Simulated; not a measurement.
# MoNH (triplet): wave-function methods side by side at a displaced geometry (v1), def2-SVP

How much of the correlation energy of MoNH (triplet) does each wave-function method recover here?

The runs use an electronic-structure code, Gaussian basis; def2-SVP, core rule «outside noble gas», up to 5 orbitals frozen.

Plan: UHF; CCSD(T) on ROHF; CCSD(T) on UHF; CISD; CCSDT(Q) on ROHF; CCSDT(Q) on UHF.

20 further runs of the same task are left out: 8 that didn't finish, 12 set aside as unsound or not needed.

**1. The system**

The geometry is a PBE0/def2-TZVP stationary point (not a proven minimum) with its atoms shifted at random (size 0.040 Å). No spin-orbit coupling is included. Elements past krypton take def2 core potentials.

3 atoms, charge 0, spin multiplicity 3.

Atoms are counted from 1 here; the program's logs count them from 0.

Bond lengths: Mo1–N2 1.683 Å, N2–H3 1.060 Å. Angles: Mo1–N2–H3 175.4°.

As a file:

```xyz
3
HMoN
Mo   -0.0154   -0.0090    1.4741
N    -0.0163   -0.0252   -0.2084
H     0.0317    0.0342   -1.2657
```

In the tables R marks a restricted open-shell determinant and U an unrestricted one; energies count from the table's Hartree-Fock row.

**2. UHF**

Input file in.yaml:

```yaml
crystal:
  periodic: [false, false, false]
  atoms:
    - {symbol: Mo, position_ang: [-0.015433, -0.009008, 1.474073]}
    - {symbol: N, position_ang: [-0.016266, -0.025151, -0.208380]}
    - {symbol: H, position_ang: [0.031698, 0.034159, -1.265693]}
basis:
  gaussian: {orbitals: def2-SVP}
magnetization: {spin_polarized: true, initial_magnetization: 2}
hamiltonian: {xc: hf}
output: {orbitals: {seedname: orbitals}}
```

On the command line:

```
$ dft run in.yaml --threads 1 --pin off --events-out ev --progress --plain --max-ram 2393MiB
```

What it wrote, shortened:

```text
Functional definition: HF
  name "HF"
  cite "Fock, Z. Phys. 61, 126 (1930) doi:10.1007/BF01340294"
  parent pbe
[...]
524 factors; integrals over basis functions are off by at most 1.2e-3 eV
[...]
mean field -3331.50423027 eV, -122.4305222876 hartree, gradient 1.9e-5 eV, S^2 3.263703; 9 other end points of the search recorded, 0 dependent functions left out
reference -3331.50423027 eV, -122.4305222876 hartree; 12, 10 occupied and 38, 40 virtual orbitals, 524 factors
Total energy: -3331.50423027 eV, -122.4305222876 hartree
```

Run time: 3.2 s. Hardware: 1 thread of Arm Neoverse V2, shared host.

From the report: ⟨S²⟩ of the determinant 3.264 (pure triplet: 2.00). The determinant is far from a pure spin state, so its energy mixes those of several spin states (harmless only where they are near-degenerate, as at dissociation).

**3. CCSD(T) on ROHF**

in.yaml, as its differences from that of step 2:

```diff
@@ -8,4 +8,3 @@
   gaussian: {orbitals: def2-SVP}
-magnetization: {spin_polarized: true, initial_magnetization: 2}
-hamiltonian: {xc: hf}
-output: {orbitals: {seedname: orbitals}}
+magnetization: {spin_polarized: false, initial_magnetization: 2}
+correlation: {method: ccsd_t, electrons: outside_noble_gas}
```

Launched as before.

What it wrote, shortened:

```text
Functional definition: HF
  name "HF"
  cite "Fock, Z. Phys. 61, 126 (1930) doi:10.1007/BF01340294"
  parent pbe
[...]
524 factors; integrals over basis functions are off by at most 1.2e-3 eV
[...]
mean field -3330.37510310 eV, -122.3890276295 hartree, gradient 2.5e-6 eV, S^2 2.000000; 30 other end points of the search recorded, 0 dependent functions left out
[...]
determinant -3330.37510310 eV, -122.3890276295 hartree, with singles and doubles -3339.79265969 eV, -122.7351164508 hartree
determinant -3330.00923360 eV, -122.3755821733 hartree, with singles and doubles -3338.80857944 eV, -122.6989521686 hartree
determinant -3329.30845846 eV, -122.3498291619 hartree, with singles and doubles -3337.82900962 eV, -122.6629536419 hartree
determinant -3329.29097467 eV, -122.3491866446 hartree, with singles and doubles -3337.81866954 eV, -122.6625736507 hartree
[...]
determinant -3328.56610644 eV, -122.3225482284 hartree, with singles and doubles -3337.19763423 eV, -122.6397510240 hartree
determinant -3328.07481981 eV, -122.3044937778 hartree, with singles and doubles -3337.18159905 eV, -122.6391617422 hartree
determinant -3327.90020303 eV, -122.2980767295 hartree, with singles and doubles -3336.49033217 eV, -122.6137581530 hartree
unrestricted determinant -3331.50423027 eV, -122.4305222876 hartree, S^2 3.2637
5 core orbitals not correlated: weight in the atoms' cores, before any rotation towards them, 0.988 or more for the frozen orbitals, at most 0.006 for the correlated occupied ones
reference -3330.37510310 eV, -122.3890276295 hartree; 7, 5 occupied and 38, 40 virtual orbitals, 524 factors
second order -9.39353433 eV of doubles, -0.05692932 eV of singles
cycle   1  -9.41379169 eV  change    3.8e-3 eV  update   8.5e-3
[...]
cycle  16  -9.42694075 eV  change   -1.7e-7 eV  update   1.1e-5
perturbative correction -0.63615278 eV, -0.0233781833 hartree
Total energy: -3340.43819662 eV, -122.7588394955 hartree
```

It took 17 s on 1 thread of Arm Neoverse V2, shared host.

From the report: correlation -10.0631 eV; T1 0.069; largest double amplitude 0.10.

**4. CCSD(T) on UHF**

in.yaml, as its differences from that of step 3:

```diff
@@ -8,3 +8,3 @@
   gaussian: {orbitals: def2-SVP}
-magnetization: {spin_polarized: false, initial_magnetization: 2}
+magnetization: {spin_polarized: true, initial_magnetization: 2}
 correlation: {method: ccsd_t, electrons: outside_noble_gas}
```

Same command.

What it wrote, shortened:

```text
Functional definition: HF
  name "HF"
  cite "Fock, Z. Phys. 61, 126 (1930) doi:10.1007/BF01340294"
  parent pbe
[...]
524 factors; integrals over basis functions are off by at most 1.2e-3 eV
[...]
mean field -3331.50423027 eV, -122.4305222876 hartree, gradient 3.4e-6 eV, S^2 3.263703; 22 other end points of the search recorded, 0 dependent functions left out
determinant -3331.50423027 eV, -122.4305222876 hartree, with singles and doubles -3339.86082984 eV, -122.7376216577 hartree
determinant -3330.44145750 eV, -122.3914661087 hartree, with singles and doubles -3338.91722322 eV, -122.7029447540 hartree
determinant -3330.34284350 eV, -122.3878421113 hartree, with singles and doubles -3338.71435450 eV, -122.6954894660 hartree
determinant -3330.19315234 eV, -122.3823410626 hartree, with singles and doubles -3338.60906694 eV, -122.6916202196 hartree
5 core orbitals not correlated: weight in the atoms' cores, before any rotation towards them, 0.981 or more for the frozen orbitals, at most 0.012 for the correlated occupied ones
reference -3331.50423027 eV, -122.4305222876 hartree; 7, 5 occupied and 38, 40 virtual orbitals, 524 factors
second order -7.44402890 eV of doubles, -0.00000000 eV of singles
cycle   1  -8.36308226 eV  change   -6.5e-3 eV  update   1.2e-2
[...]
cycle  20  -8.39470394 eV  change    4.0e-6 eV  update   3.0e-6
perturbative correction -0.47291839 eV, -0.0173794303 hartree
Total energy: -3340.37185260 eV, -122.7564013976 hartree
```

It took 12 s on 1 thread of Arm Neoverse V2, shared host.

From the report: ⟨S²⟩ of the determinant 3.264 (pure triplet: 2.00); correlation -8.8676 eV; T1 0.101; largest double amplitude 0.10. The determinant is far from a pure spin state, so its energy mixes those of several spin states (harmless only where they are near-degenerate, as at dissociation).

**5. CISD**

in.yaml, as its differences from that of step 4:

```diff
@@ -8,3 +8,3 @@
   gaussian: {orbitals: def2-SVP}
-magnetization: {spin_polarized: true, initial_magnetization: 2}
-correlation: {method: ccsd_t, electrons: outside_noble_gas}
+magnetization: {spin_polarized: false, initial_magnetization: 2}
+correlation: {active_space: {ras: {orbitals: [5, 2, 38], electrons: 12, max_holes: 2, max_particles: 2}, fixed_orbitals: true}}
```

Launched as before.

What it wrote, shortened:

```text
Functional definition: HF
  name "HF"
  cite "Fock, Z. Phys. 61, 126 (1930) doi:10.1007/BF01340294"
  parent pbe
[...]
524 factors; integrals over basis functions are off by at most 1.2e-3 eV
[...]
mean field -3330.37510310 eV, -122.3890276295 hartree, gradient 2.5e-6 eV, S^2 2.000000; 17 other end points of the search recorded, 0 dependent functions left out
reference -3330.37510310 eV, -122.3890276295 hartree; 12, 10 occupied and 38, 40 virtual orbitals, 524 factors
state -3338.65625069 eV, -122.6933541906 hartree
Total energy: -3338.65625069 eV, -122.6933541906 hartree
```

Wall time 8.5 s (1 thread of Arm Neoverse V2, shared host).

From the report: 159,280 determinants.

**6. CCSDT(Q) on ROHF**

in.yaml, as its differences from that of step 5:

```diff
@@ -9,2 +9,2 @@
 magnetization: {spin_polarized: false, initial_magnetization: 2}
-correlation: {active_space: {ras: {orbitals: [5, 2, 38], electrons: 12, max_holes: 2, max_particles: 2}, fixed_orbitals: true}}
+correlation: {method: ccsdt_q, electrons: outside_noble_gas}
```

Launched as before.

What it wrote, shortened:

```text
Functional definition: HF
  name "HF"
  cite "Fock, Z. Phys. 61, 126 (1930) doi:10.1007/BF01340294"
  parent pbe
[...]
888 factors; integrals over basis functions are off by at most 1.3e-7 eV
[...]
mean field -3330.37516899 eV, -122.3890300510 hartree, gradient 2.5e-6 eV, S^2 2.000000; 30 other end points of the search recorded, 0 dependent functions left out
[...]
determinant -3330.37516899 eV, -122.3890300510 hartree, with singles and doubles -3339.79270326 eV, -122.7351180521 hartree
determinant -3330.00931541 eV, -122.3755851800 hartree, with singles and doubles -3338.80864299 eV, -122.6989545043 hartree
determinant -3329.30852998 eV, -122.3498317905 hartree, with singles and doubles -3337.82908071 eV, -122.6629562541 hartree
determinant -3329.29104663 eV, -122.3491892892 hartree, with singles and doubles -3337.81874080 eV, -122.6625762695 hartree
[...]
determinant -3328.56620470 eV, -122.3225518396 hartree, with singles and doubles -3337.19771374 eV, -122.6397539461 hartree
determinant -3328.07487326 eV, -122.3044957421 hartree, with singles and doubles -3337.18164860 eV, -122.6391635632 hartree
determinant -3327.90026732 eV, -122.2980790922 hartree, with singles and doubles -3336.49039276 eV, -122.6137603797 hartree
unrestricted determinant -3331.50428379 eV, -122.4305242546 hartree, S^2 3.2637
5 core orbitals not correlated: weight in the atoms' cores, before any rotation towards them, 0.988 or more for the frozen orbitals, at most 0.006 for the correlated occupied ones
reference -3330.37516899 eV, -122.3890300510 hartree; 7, 5 occupied and 38, 40 virtual orbitals, 888 factors
second order -9.39352245 eV of doubles, -0.05692861 eV of singles
cycle   1  -8.39652831 eV  change     1.1e0 eV  update   2.3e-1
[...]
cycle  46  -10.07518275 eV  change   -9.1e-7 eV  update   1.2e-6
perturbative correction -0.01659964 eV, -0.0006100255 hartree
Total energy: -3340.46695138 eV, -122.7598962134 hartree
```

Run time: 95 s. Hardware: 1 thread of Arm Neoverse V2, shared host; peak memory 0.7 GiB.

From the report: correlation -10.0918 eV; T1 0.061; largest double amplitude 0.12.

**7. CCSDT(Q) on UHF**

in.yaml, as its differences from that of step 6:

```diff
@@ -8,3 +8,3 @@
   gaussian: {orbitals: def2-SVP}
-magnetization: {spin_polarized: false, initial_magnetization: 2}
+magnetization: {spin_polarized: true, initial_magnetization: 2}
 correlation: {method: ccsdt_q, electrons: outside_noble_gas}
```

Same command.

What it wrote, shortened:

```text
Functional definition: HF
  name "HF"
  cite "Fock, Z. Phys. 61, 126 (1930) doi:10.1007/BF01340294"
  parent pbe
[...]
888 factors; integrals over basis functions are off by at most 1.3e-7 eV
[...]
mean field -3331.50428379 eV, -122.4305242546 hartree, gradient 3.4e-6 eV, S^2 3.263694; 22 other end points of the search recorded, 0 dependent functions left out
determinant -3331.50428379 eV, -122.4305242546 hartree, with singles and doubles -3339.86087215 eV, -122.7376232125 hartree
determinant -3330.44153066 eV, -122.3914687974 hartree, with singles and doubles -3338.91728451 eV, -122.7029470062 hartree
determinant -3330.34290002 eV, -122.3878441883 hartree, with singles and doubles -3338.71440016 eV, -122.6954911441 hartree
determinant -3330.19322324 eV, -122.3823436681 hartree, with singles and doubles -3338.60912410 eV, -122.6916223202 hartree
5 core orbitals not correlated: weight in the atoms' cores, before any rotation towards them, 0.981 or more for the frozen orbitals, at most 0.012 for the correlated occupied ones
reference -3331.50428379 eV, -122.4305242546 hartree; 7, 5 occupied and 38, 40 virtual orbitals, 888 factors
second order -7.44402837 eV of doubles, -0.00000000 eV of singles
cycle   1  -7.31787976 eV  change    1.3e-1 eV  update   1.6e-1
[...]
cycle  52  -8.98324630 eV  change   -5.1e-7 eV  update   6.4e-7
perturbative correction -0.07181001 eV, -0.0026389691 hartree
Total energy: -3340.55934010 eV, -122.7632914362 hartree
```

Wall time 87 s (1 thread of Arm Neoverse V2, shared host); peak memory 0.55 GiB.

From the report: ⟨S²⟩ of the determinant 3.264 (pure triplet: 2.00); correlation -9.0551 eV; T1 0.117; largest double amplitude 0.13. The determinant is far from a pure spin state, so its energy mixes those of several spin states (harmless only where they are near-degenerate, as at dissociation).

**8. All levels against the top one**

No level here is safe as a reference; RCCSDT(Q) serves as a yardstick only. Rows without a time come out of other runs: HF, MP2 and CCSD of CCSD(T), CCSDT of CCSDT(Q).

Differences are taken before rounding.

```csv
method,energy from the lowest RHF (kcal/mol),from RCCSDT(Q) (kcal/mol),time
RHF,0.00,+232.72,
UHF,-26.04,+206.69,
RMP2,-217.93,+14.79,
UMP2,-197.70,+35.02,
RCCSD,-217.39,+15.33,
UCCSD,-219.62,+13.10,
RCCSD(T),-232.06,+0.66,17 s
UCCSD(T),-230.53,+2.19,12 s
RCCSDT,-232.34,+0.38,
UCCSDT,-233.20,-0.47,
RCCSDT(Q),-232.72,0,95 s
UCCSDT(Q),-234.85,-2.13,87 s
```

Not comparable, so not listed: CISD (they don't share determinant, frozen orbitals or solution with the rows shown, or repeat one).

**9. What came out**

```
                      quantity            value
RCCSDT(Q) below the RHF energy      -10.0918 eV
           RMP2 from RCCSDT(Q)  +14.79 kcal/mol
           UMP2 from RCCSDT(Q)  +35.02 kcal/mol
          RCCSD from RCCSDT(Q)  +15.33 kcal/mol
       RCCSD(T) from RCCSDT(Q)   +0.66 kcal/mol
       UCCSD(T) from RCCSDT(Q)   +2.19 kcal/mol
      UCCSDT(Q) from RCCSDT(Q)   -2.13 kcal/mol
                 T1 diagnostic            0.069
```

In words: RCCSD(T) misses by +0.66 kcal/mol, 0.3 % of the correlation energy. CCSD(T) misses by +0.66 kcal/mol on the restricted determinant and by +2.19 kcal/mol on the unrestricted one; the two need not hold the same state or core. Warnings: spin contamination; large T1 diagnostic.
